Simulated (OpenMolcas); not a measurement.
# Te³⁺: CASSCF and CASPT2 terms and fine-structure levels, part 2 of 3

Aim: the low terms and levels of Te³⁺, with their order and spacing, then second-order correlation under several settings.

OpenMolcas 26.06; ANO-RCC-VDZP, DKH2, active space 3 electrons in 4 orbitals (5s 5p), orbitals: per spin and parity.

### 8 CASPT2: IPEA 0.25, imaginary shift 0.1 (closed shells correlated: 4d)

a.inp

```
>>> COPY JOB001 $Project.JobIph
&CASPT2
Multistate=1 1
Frozen=9 9
IPEA=0.25
Imaginary=0.1
MaxIter=60
WThr=0.0 0.3 0.05
PrWF=0.5
NoMix
>>> COPY JOB002 $Project.JobIph
&CASPT2
Multistate=11 1 2 3 4 5 6 7 8 9 10 11
Frozen=9 9
IPEA=0.25
Imaginary=0.1
MaxIter=60
WThr=0.0 0.3 0.05
PrWF=0.5
NoMix
>>> COPY JOB003 $Project.JobIph
&CASPT2
Multistate=3 1 2 3
Frozen=9 9
IPEA=0.25
Imaginary=0.1
MaxIter=60
WThr=0.0 0.3 0.05
PrWF=0.5
NoMix
>>> COPY JOB004 $Project.JobIph
&CASPT2
Multistate=9 1 2 3 4 5 6 7 8 9
Frozen=9 9
IPEA=0.25
Imaginary=0.1
MaxIter=60
WThr=0.0 0.3 0.05
PrWF=0.5
NoMix
```

Standard output:

```text
Orbital specifications:
      -----------------------

      Symmetry species                           1   2
                                                ag  au
      Frozen orbitals                            9   9
      Inactive orbitals                          5   0
      Active orbitals                            1   3
      Secondary orbitals                         6  10
      Deleted orbitals                           0   0
      Number of basis functions                 21  22
Type of calculation                        SS-CASPT2
      Fock operator                              state-specific
      IPEA shift                                 0.25
      Real shift                                 0.00
      Imaginary shift                            0.10
      The input orbitals will be transformed to quasi-canonical
Reference energy:       -6786.5168152819
      E2 (Non-variational):      -0.3379207133
      Shift correction:          -0.0001223284
      E2 (Variational):          -0.3380430417
      Total energy:           -6786.8548583236
      Residual norm:              0.0000001727
      Reference weight:           0.94627
      Contributions to the CASPT2 correlation energy
      Active & Virtual Only:         -0.0115717579
      One Inactive Excited:          -0.0817254793
      Two Inactive Excited:          -0.2446234760
::    CASPT2 Root  1     Total energy:  -6786.85485832
Orbital specifications:
      -----------------------

      Symmetry species                           1   2
                                                ag  au
      Frozen orbitals                            9   9
      Inactive orbitals                          5   0
      Active orbitals                            1   3
      Secondary orbitals                         6  10
      Deleted orbitals                           0   0
      Number of basis functions                 21  22
Type of calculation                        MS-CASPT2
      Fock operator                              state-specific
      IPEA shift                                 0.25
      Real shift                                 0.00
      Imaginary shift                            0.10
      The input orbitals will be transformed to quasi-canonical
Reference energy:       -6787.2976625057
      E2 (Non-variational):      -0.3312981265
      Shift correction:          -0.0001209329
      E2 (Variational):          -0.3314190594
      Total energy:           -6787.6290815651
      Residual norm:              0.0000000560
      Reference weight:           0.94802
      Contributions to the CASPT2 correlation energy
      Active & Virtual Only:         -0.0174224673
      One Inactive Excited:          -0.0686395354
      Two Inactive Excited:          -0.2452361239
Reference energy:       -6787.2976625057
      E2 (Non-variational):      -0.3312981245
      Shift correction:          -0.0001209329
      E2 (Variational):          -0.3314190574
      Total energy:           -6787.6290815631
      Residual norm:              0.0000000560
      Reference weight:           0.94802
      Contributions to the CASPT2 correlation energy
      Active & Virtual Only:         -0.0174224650
      One Inactive Excited:          -0.0686395356
      Two Inactive Excited:          -0.2452361239
::    CASPT2 Root  1     Total energy:  -6787.62908157
::    CASPT2 Root  2     Total energy:  -6787.62908156
::    CASPT2 Root  3     Total energy:  -6787.62908157
::    CASPT2 Root  4     Total energy:  -6786.82187225
::    CASPT2 Root  5     Total energy:  -6786.82235222
::    CASPT2 Root  6     Total energy:  -6786.81975931
::    CASPT2 Root  7     Total energy:  -6786.81928354
::    CASPT2 Root  8     Total energy:  -6786.82060503
::    CASPT2 Root  9     Total energy:  -6786.75102833
::    CASPT2 Root 10     Total energy:  -6786.75102833
::    CASPT2 Root 11     Total energy:  -6786.75102835
::    MS-CASPT2 Root  1     Total energy:  -6787.63038591
::    MS-CASPT2 Root  2     Total energy:  -6787.63038591
::    MS-CASPT2 Root  3     Total energy:  -6787.63038590
::    MS-CASPT2 Root  4     Total energy:  -6786.82300014
::    MS-CASPT2 Root  5     Total energy:  -6786.82200507
::    MS-CASPT2 Root  6     Total energy:  -6786.82084216
::    MS-CASPT2 Root  7     Total energy:  -6786.81936354
::    MS-CASPT2 Root  8     Total energy:  -6786.81867977
::    MS-CASPT2 Root  9     Total energy:  -6786.74972202
::    MS-CASPT2 Root 10     Total energy:  -6786.74971942
::    MS-CASPT2 Root 11     Total energy:  -6786.74971223
Orbital specifications:
      -----------------------

      Symmetry species                           1   2
                                                ag  au
      Frozen orbitals                            9   9
      Inactive orbitals                          5   0
      Active orbitals                            1   3
      Secondary orbitals                         6  10
      Deleted orbitals                           0   0
      Number of basis functions                 21  22
Type of calculation                        MS-CASPT2
      Fock operator                              state-specific
      IPEA shift                                 0.25
      Real shift                                 0.00
      Imaginary shift                            0.10
      The input orbitals will be transformed to quasi-canonical
Reference energy:       -6787.0215253821
      E2 (Non-variational):      -0.3028164037
      Shift correction:          -0.0000927161
      E2 (Variational):          -0.3029091199
      Total energy:           -6787.3244345019
      Residual norm:              0.0000001628
      Reference weight:           0.95544
      Contributions to the CASPT2 correlation energy
      Active & Virtual Only:         -0.0076299949
      One Inactive Excited:          -0.0502284216
      Two Inactive Excited:          -0.2449579873
Reference energy:       -6787.0215253817
      E2 (Non-variational):      -0.3028164037
      Shift correction:          -0.0000927161
      E2 (Variational):          -0.3029091199
      Total energy:           -6787.3244345015
      Residual norm:              0.0000001628
      Reference weight:           0.95544
      Contributions to the CASPT2 correlation energy
      Active & Virtual Only:         -0.0076299949
      One Inactive Excited:          -0.0502284216
      Two Inactive Excited:          -0.2449579873
::    CASPT2 Root  1     Total energy:  -6787.32443450
::    CASPT2 Root  2     Total energy:  -6787.32443450
::    CASPT2 Root  3     Total energy:  -6787.32443450
::    MS-CASPT2 Root  1     Total energy:  -6787.32443450
::    MS-CASPT2 Root  2     Total energy:  -6787.32443450
::    MS-CASPT2 Root  3     Total energy:  -6787.32443450
Orbital specifications:
      -----------------------

      Symmetry species                           1   2
                                                ag  au
      Frozen orbitals                            9   9
      Inactive orbitals                          5   0
      Active orbitals                            1   3
      Secondary orbitals                         6  10
      Deleted orbitals                           0   0
      Number of basis functions                 21  22
Type of calculation                        MS-CASPT2
      Fock operator                              state-specific
      IPEA shift                                 0.25
      Real shift                                 0.00
      Imaginary shift                            0.10
      The input orbitals will be transformed to quasi-canonical
Reference energy:       -6786.8754970321
      E2 (Non-variational):      -0.3508595868
      Shift correction:          -0.0007277721
      E2 (Variational):          -0.3515873589
      Total energy:           -6787.2270843910
      Residual norm:              0.0000000382
      Reference weight:           0.91773
      Contributions to the CASPT2 correlation energy
      Active & Virtual Only:         -0.0375472856
      One Inactive Excited:          -0.0684473092
      Two Inactive Excited:          -0.2448649920
Reference energy:       -6786.8754970321
      E2 (Non-variational):      -0.3499338450
      Shift correction:          -0.0006331835
      E2 (Variational):          -0.3505670285
      Total energy:           -6787.2260640607
      Residual norm:              0.0000000386
      Reference weight:           0.92056
      Contributions to the CASPT2 correlation energy
      Active & Virtual Only:         -0.0366192034
      One Inactive Excited:          -0.0684496496
      Two Inactive Excited:          -0.2448649920
::    CASPT2 Root  1     Total energy:  -6787.22708439
::    CASPT2 Root  2     Total energy:  -6787.22606406
::    CASPT2 Root  3     Total energy:  -6787.22708435
::    CASPT2 Root  4     Total energy:  -6787.22708430
::    CASPT2 Root  5     Total energy:  -6787.22710228
::    CASPT2 Root  6     Total energy:  -6787.13606432
::    CASPT2 Root  7     Total energy:  -6787.12786708
::    CASPT2 Root  8     Total energy:  -6787.12786708
::    CASPT2 Root  9     Total energy:  -6787.12786708
::    MS-CASPT2 Root  1     Total energy:  -6787.22710915
::    MS-CASPT2 Root  2     Total energy:  -6787.22708498
::    MS-CASPT2 Root  3     Total energy:  -6787.22708432
::    MS-CASPT2 Root  4     Total energy:  -6787.22708373
::    MS-CASPT2 Root  5     Total energy:  -6787.22606357
::    MS-CASPT2 Root  6     Total energy:  -6787.13605794
::    MS-CASPT2 Root  7     Total energy:  -6787.12786708
::    MS-CASPT2 Root  8     Total energy:  -6787.12786708
::    MS-CASPT2 Root  9     Total energy:  -6787.12786708
```

Time for this run: 3.4 s (1 thread, shared host).

SS-CASPT2: lowest energy less the reference's lowest, -0.3314 hartree; reference weights 0.888 to 0.955. These are the single-state energies of the run (the lines without MS-).

Levels with spin-orbit coupling, from the RASSI matrix with the averaged CASPT2 term energies on its diagonal:

```json
{"Configuration": "5s2 5p", "Term": "2P*", "J": "1/2", "E (cm-1)": "0.0", "Leading %": "100"}
{"Configuration": "5s2 5p", "Term": "2P*", "J": "3/2", "E (cm-1)": "8580", "Leading %": "100"}
{"Configuration": "5s 5p2", "Term": "4P", "J": "1/2", "E (cm-1)": "66510", "Leading %": "98"}
{"Configuration": "5s 5p2", "Term": "4P", "J": "3/2", "E (cm-1)": "70380", "Leading %": "99"}
{"Configuration": "5s 5p2", "Term": "4P", "J": "5/2", "E (cm-1)": "74710", "Leading %": "96"}
{"Configuration": "5s 5p2", "Term": "2D", "J": "3/2", "E (cm-1)": "93510", "Leading %": "97"}
{"Configuration": "5s 5p2", "Term": "2D", "J": "5/2", "E (cm-1)": "94900", "Leading %": "96"}
{"Configuration": "5s 5p2", "Term": "2P", "J": "1/2", "E (cm-1)": "108790", "Leading %": "65"}
{"Configuration": "5s 5p2", "Term": "2S", "J": "1/2", "E (cm-1)": "118120", "Leading %": "65"}
{"Configuration": "5s 5p2", "Term": "2P", "J": "3/2", "E (cm-1)": "118330", "Leading %": "97"}
{"Configuration": "5p3", "Term": "4S*", "J": "3/2", "E (cm-1)": "173980", "Leading %": "89"}
{"Configuration": "5p3", "Term": "2D*", "J": "3/2", "E (cm-1)": "181320", "Leading %": "86"}
{"Configuration": "5p3", "Term": "2D*", "J": "5/2", "E (cm-1)": "183130", "Leading %": "100"}
{"Configuration": "5p3", "Term": "2P*", "J": "1/2", "E (cm-1)": "198320", "Leading %": "100"}
{"Configuration": "5p3", "Term": "2P*", "J": "3/2", "E (cm-1)": "202000", "Leading %": "86"}
```

[end of part 2 of 3]

Timing: 3 timed runs behind this needed 2.9 to 16 s of wall time each, on one thread (processor not recorded).
